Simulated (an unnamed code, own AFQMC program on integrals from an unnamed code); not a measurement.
# CuS (doublet): quantum Monte Carlo beside coupled cluster at distance Cu1–S2 = 2.516 Å, def2-SVP

How near does AFQMC come to the top of the ladder for CuS (doublet)?

Program: unnamed code, Gaussian basis, and an in-house AFQMC program on its integrals; all values are calculated. Level of theory: def2-SVP, frozen cores. These are calculated values, not measurements.

To be run: PBE (unrestricted); r2SCAN (unrestricted); PBE0 (unrestricted); B3LYP (unrestricted); wB97M-V (unrestricted); B2PLYP (unrestricted); CCSD(T) on UHF; Phaseless AFQMC, CISD trial on UHF.

### Step 1. The geometry

The geometry derives from a PBE0/def2-TZVP stationary point (not a proven minimum). One bond is set to the value named and the two fragments are kept rigid.

2 atoms, charge 0, spin multiplicity 2.

Atoms are counted from 1 here; the program's logs count them from 0.

Bond lengths: Cu1–S2 2.516 Å.

### Step 2. PBE (unrestricted)

File in.yaml:

```yaml
crystal:
  periodic: [false, false, false]
  atoms:
    - {symbol: Cu, position_ang: [0.000000, 0.000000, 0.000000]}
    - {symbol: S, position_ang: [0.000000, 0.000000, 2.516000]}
basis:
  gaussian: {orbitals: def2-SVP}
magnetization: {spin_polarized: true, initial_magnetization: 1}
hamiltonian: {xc: {name: PBE}}
output: {orbitals: {seedname: orbitals}}
```

The run is started by

```
dft run in.yaml --threads 1 --pin off --events-out ev --progress --plain --max-ram 1382MiB
```

The program printed:

```text
Functional definition: PBE
  name "PBE"
  cite "Perdew, Burke & Ernzerhof, Phys. Rev. Lett. 77, 3865 (1996) doi:10.1103/PhysRevLett.77.3865"
  parent pbe
  parameter kappa = 0.804
  parameter beta = 0.06672455060314922
  exchange = pbe_x(kappa = kappa, mu = beta*pi^2/3)
  correlation = pbe_c(beta = beta)
589 factors; their error is unknown
mean field evaluation 1: about -55450.4999 eV, gradient 2.9e1 eV
mean field evaluation 2: about -55335.6715 eV, gradient 1.8e2 eV
mean field evaluation 4: about -55449.2614 eV, gradient 2.8e1 eV
mean field evaluation 8: about -55453.3281 eV, gradient 8.9e-3 eV
mean field evaluation 16: about -55446.2145 eV, gradient 3.3e1 eV
mean field evaluation 32: about -55451.8115 eV, gradient 1.2e-1 eV
mean field evaluation 64: about -55451.9237 eV, gradient 1.5e0 eV
mean field evaluation 96: about -55452.3160 eV, gradient 6.6e0 eV
mean field evaluation 128: about -55453.2909 eV, gradient 1.0e-1 eV
mean field -55453.29151895 eV, -2037.8708757303 hartree, gradient 2.5e-5 eV, S^2 0.759570; 13 other end points of the search recorded, 0 dependent functions left out
reference -55453.29155992 eV, -2037.8708772359 hartree; 23, 22 occupied and 26, 27 virtual orbitals, 589 factors
Total energy: -55453.29155992 eV, -2037.8708772359 hartree
```

Run time: 3.8 s. Hardware: 1 thread of AMD EPYC 9R45 (Zen 5), shared host.

From the report: ⟨S²⟩ of the determinant 0.760 (pure doublet: 0.75).

### Step 3. r2SCAN (unrestricted)

in.yaml: that of step 2 with these lines changed.

```diff
@@ -8,3 +8,2 @@
 magnetization: {spin_polarized: true, initial_magnetization: 1}
-hamiltonian: {xc: {name: PBE}}
-output: {orbitals: {seedname: orbitals}}
+hamiltonian: {xc: {name: r2SCAN}}
```

Launched as before.

The program printed:

```text
Functional definition: r2SCAN
  name "r2SCAN"
  cite "Furness, Kaplan, Ning, Perdew & Sun, J. Phys. Chem. Lett. 11, 8208 (2020) doi:10.1021/acs.jpclett.0c02405"
  cite "Furness, Kaplan, Ning, Perdew & Sun, J. Phys. Chem. Lett. 11, 9248 (2020) doi:10.1021/acs.jpclett.0c03077"
  parent r2scan
  parameter k0 = 0.174
  parameter k1 = 0.065
  parameter a1 = 4.9479
  exchange = r2scan_x(k0 = k0, k1 = k1, a1 = a1)
  correlation = r2scan_c
589 factors; their error is unknown
mean field evaluation 1: about -55460.4750 eV, gradient 3.2e1 eV
mean field evaluation 2: about -55348.9326 eV, gradient 1.7e2 eV
mean field evaluation 4: about -55461.7859 eV, gradient 1.6e1 eV
mean field evaluation 8: about -55463.5939 eV, gradient 1.9e-1 eV
mean field evaluation 16: about -55463.5605 eV, gradient 1.6e-3 eV
mean field evaluation 32: about -55462.0795 eV, gradient 1.4e-1 eV
mean field evaluation 64: about -55462.2706 eV, gradient 4.7e-3 eV
mean field evaluation 96: about -55463.5218 eV, gradient 1.5e0 eV
mean field evaluation 128: about -55463.5605 eV, gradient 2.3e-5 eV
mean field -55463.56047176 eV, -2038.2482527855 hartree, gradient 2.3e-5 eV, S^2 0.768199; 14 other end points of the search recorded, 0 dependent functions left out
reference -55463.56048809 eV, -2038.2482533857 hartree; 23, 22 occupied and 26, 27 virtual orbitals, 589 factors
Total energy: -55463.56048809 eV, -2038.2482533857 hartree
```

It took 8.5 s on 1 thread of AMD EPYC 9R45 (Zen 5), shared host.

From the report: ⟨S²⟩ of the determinant 0.768 (pure doublet: 0.75).

### Step 4. PBE0 (unrestricted)

in.yaml: that of step 3 with these lines changed.

```diff
@@ -8,2 +8,3 @@
 magnetization: {spin_polarized: true, initial_magnetization: 1}
-hamiltonian: {xc: {name: r2SCAN}}
+hamiltonian: {xc: {name: PBE0}}
+output: {orbitals: {seedname: orbitals}}
```

The command is unchanged.

The program printed:

```text
Functional definition: PBE0
  name "PBE0"
  cite "Adamo & Barone, J. Chem. Phys. 110, 6158 (1999) doi:10.1063/1.478522"
  cite "Perdew, Burke & Ernzerhof, Phys. Rev. Lett. 77, 3865 (1996) doi:10.1103/PhysRevLett.77.3865"
  parent pbe
  parameter a = 0.25
  parameter kappa = 0.804
  parameter beta = 0.06672455060314922
  exchange = (1 - a)*pbe_x(kappa = kappa, mu = beta*pi^2/3) + a*exact_x
  correlation = pbe_c(beta = beta)
506 factors; integrals over basis functions are off by at most 1.0e-3 eV
mean field evaluation 1: about -55451.4435 eV, gradient 3.2e1 eV
mean field evaluation 2: about -55371.0416 eV, gradient 1.6e2 eV
mean field evaluation 4: about -55454.0401 eV, gradient 6.3e0 eV
mean field evaluation 8: about -55454.3612 eV, gradient 8.2e-2 eV
mean field evaluation 16: about -55454.3614 eV, gradient 8.8e-4 eV
mean field evaluation 32: about -55454.3614 eV, gradient 5.4e-5 eV
mean field -55454.36144887 eV, -2037.9101949297 hartree, gradient 5.4e-5 eV, S^2 0.762995; 3 other end points of the search recorded, 0 dependent functions left out
reference -55454.36147537 eV, -2037.9101959036 hartree; 23, 22 occupied and 26, 27 virtual orbitals, 506 factors
Total energy: -55454.36147537 eV, -2037.9101959036 hartree
```

Run time: 0.96 s. Hardware: 1 thread of AMD EPYC 9R45 (Zen 5), shared host.

From the report: ⟨S²⟩ of the determinant 0.763 (pure doublet: 0.75).

### Step 5. B3LYP (unrestricted)

in.yaml: that of step 4 with these lines changed.

```diff
@@ -8,3 +8,2 @@
 magnetization: {spin_polarized: true, initial_magnetization: 1}
-hamiltonian: {xc: {name: PBE0}}
-output: {orbitals: {seedname: orbitals}}
+hamiltonian: {xc: {name: B3LYP}}
```

The command is unchanged.

The program printed:

```text
Functional definition: B3LYP
  name "B3LYP"
  cite "Stephens, Devlin, Chabalowski & Frisch, J. Phys. Chem. 98, 11623 (1994) doi:10.1021/j100096a001"
  cite "Becke, Phys. Rev. A 38, 3098 (1988) doi:10.1103/PhysRevA.38.3098"
  cite "Lee, Yang & Parr, Phys. Rev. B 37, 785 (1988) doi:10.1103/PhysRevB.37.785"
  cite "Vosko, Wilk & Nusair, Can. J. Phys. 58, 1200 (1980) doi:10.1139/p80-159"
  parameter a0 = 0.2
  parameter ax = 0.72
  parameter ac = 0.81
  exchange = (1 - a0 - ax)*slater_x + ax*b88_x + a0*exact_x
  correlation = (1 - ac)*vwn_rpa_c + ac*lyp_c
506 factors; integrals over basis functions are off by at most 1.0e-3 eV
mean field evaluation 1: about -55463.7982 eV, gradient 3.1e1 eV
mean field evaluation 2: about -55377.0325 eV, gradient 1.6e2 eV
mean field evaluation 4: about -55466.2700 eV, gradient 6.2e0 eV
mean field evaluation 8: about -55466.5841 eV, gradient 7.9e-2 eV
mean field evaluation 16: about -55466.5843 eV, gradient 2.1e-4 eV
mean field evaluation 32: about -55466.5843 eV, gradient 1.7e-5 eV
mean field -55466.58429470 eV, -2038.3593762292 hartree, gradient 1.7e-5 eV, S^2 0.761256; 2 other end points of the search recorded, 0 dependent functions left out
reference -55466.58448696 eV, -2038.3593832943 hartree; 23, 22 occupied and 26, 27 virtual orbitals, 506 factors
Total energy: -55466.58448696 eV, -2038.3593832943 hartree
```

Run time: 1.1 s. Hardware: 1 thread of AMD EPYC 9R45 (Zen 5), shared host.

From the report: ⟨S²⟩ of the determinant 0.761 (pure doublet: 0.75).

### Step 6. wB97M-V (unrestricted)

in.yaml: that of step 5 with these lines changed.

```diff
@@ -8,2 +8,3 @@
 magnetization: {spin_polarized: true, initial_magnetization: 1}
-hamiltonian: {xc: {name: B3LYP}}
+hamiltonian: {xc: {name: wB97M-V}}
+output: {orbitals: {seedname: orbitals}}
```

The command is unchanged.

The program printed:

```text
Functional definition: wB97M-V
  name "wB97M-V"
  cite "Mardirossian & Head-Gordon, J. Chem. Phys. 144, 214110 (2016) doi:10.1063/1.4952647"
  cite "Becke, J. Chem. Phys. 107, 8554 (1997) doi:10.1063/1.475007"
  cite "Vydrov & Van Voorhis, J. Chem. Phys. 133, 244103 (2010) doi:10.1063/1.3521275"
  # Of w^i u^j: cxij and so on, Table III.
  parameter omega = 0.3/bohr
  parameter cx = 0.15
  parameter cx01 = 1.007
  parameter cx10 = 0.259
  parameter css00 = 0.443
  parameter css04 = -1.437
  parameter css10 = -4.535
  parameter css20 = -3.390
  parameter css43 = 4.278
  parameter cos00 = 1.000
  parameter cos10 = 1.358
  parameter cos20 = 2.924
  parameter cos21 = -8.812
  parameter cos60 = -1.390
  parameter cos61 = 9.142
  parameter b = 6.0
  parameter c = 0.01
  gx(w, u) = 1 - cx + cx01*u + cx10*w
  gss(w, u) = css00 + css04*u^4 + css10*w + css20*w^2 + css43*w^4*u^3
  gos(w, u) = cos00 + cos10*w + (cos20 + cos21*u)*w^2 + (cos60 + cos61*u)*w^6
  exchange = spin_sum(e_x_unif_sr(omega)*gx(b97_w, b97_u_x)) + cx*exact_x_sr(omega) + exact_x_lr(omega)
  correlation = spin_sum(e_c_pw_mod_same_spin*gss(b97_w, b97_u_same))
      + integral(e_c_pw_mod_opposite_spin*gos(b97_w_opposite, b97_u_opposite)) + vv10(b, c)
506 factors; integrals over basis functions are off by at most 1.0e-3 eV
105 factors; integrals over basis functions are off by at most 1.1e-4 eV
mean field evaluation 1: about -55458.4448 eV, gradient 3.3e1 eV
mean field evaluation 2: about -55441.4972 eV, gradient 9.1e1 eV
mean field evaluation 4: about -55461.7261 eV, gradient 1.4e0 eV
mean field evaluation 8: about -55461.7686 eV, gradient 6.2e-2 eV
mean field evaluation 16: about -55461.7688 eV, gradient 9.5e-4 eV
mean field -55461.76880919 eV, -2038.1824104005 hartree, gradient 6.1e-5 eV, S^2 0.757486; 1 other end points of the search recorded, 0 dependent functions left out
reference -55461.76885362 eV, -2038.1824120332 hartree; 23, 22 occupied and 26, 27 virtual orbitals, 506 factors
Total energy: -55461.76885362 eV, -2038.1824120332 hartree
```

It took 3.3 s on 1 thread of AMD EPYC 9R45 (Zen 5), shared host; peak memory 0.25 GiB.

From the report: ⟨S²⟩ of the determinant 0.757 (pure doublet: 0.75).

### Step 7. B2PLYP (unrestricted)

in.yaml: that of step 6 with these lines changed.

```diff
@@ -8,3 +8,3 @@
 magnetization: {spin_polarized: true, initial_magnetization: 1}
-hamiltonian: {xc: {name: wB97M-V}}
-output: {orbitals: {seedname: orbitals}}
+hamiltonian: {xc: {name: B2PLYP}}
+correlation: {electrons: outside_noble_gas}
```

Launched as before.

The program printed:

```text
Functional definition: B2PLYP
  name "B2PLYP"
  cite "Grimme, J. Chem. Phys. 124, 034108 (2006) doi:10.1063/1.2148954"
  cite "Becke, Phys. Rev. A 38, 3098 (1988) doi:10.1103/PhysRevA.38.3098"
  cite "Lee, Yang & Parr, Phys. Rev. B 37, 785 (1988) doi:10.1103/PhysRevB.37.785"
  parameter a = 0.53
  parameter c = 0.27
  exchange = (1 - a)*b88_x + a*exact_x
  correlation = (1 - c)*lyp_c + c*(mp2_os + mp2_ss)
506 factors; integrals over basis functions are off by at most 1.0e-3 eV
mean field evaluation 1: about -55445.2795 eV, gradient 3.2e1 eV
mean field evaluation 2: about -55445.3031 eV, gradient 3.2e1 eV
mean field evaluation 4: about -55448.2817 eV, gradient 2.0e0 eV
mean field evaluation 8: about -55448.3414 eV, gradient 1.1e-1 eV
mean field evaluation 16: about -55448.3422 eV, gradient 4.3e-3 eV
mean field evaluation 32: about -55447.0377 eV, gradient 5.6e0 eV
mean field evaluation 64: about -55423.5889 eV, gradient 5.1e1 eV
mean field -55448.34216064 eV, -2037.6889901672 hartree, gradient 3.3e-6 eV, S^2 0.768429; 8 other end points of the search recorded, 0 dependent functions left out
14 core orbitals not correlated: weight in the atoms' cores, before any rotation towards them, 1.000 or more for the frozen orbitals, at most 0.000 for the correlated occupied ones
reference -55448.34227632 eV, -2037.6889944184 hartree; 9, 8 occupied and 26, 27 virtual orbitals, 506 factors
second order -13.10009338 eV of doubles, -0.00000000 eV of singles
Total energy: -55451.87930153 eV, -2037.8189776975 hartree
```

It took 2.1 s on 1 thread of AMD EPYC 9R45 (Zen 5), shared host.

From the report: ⟨S²⟩ of the determinant 0.768 (pure doublet: 0.75).

[end of part 1 of 2]
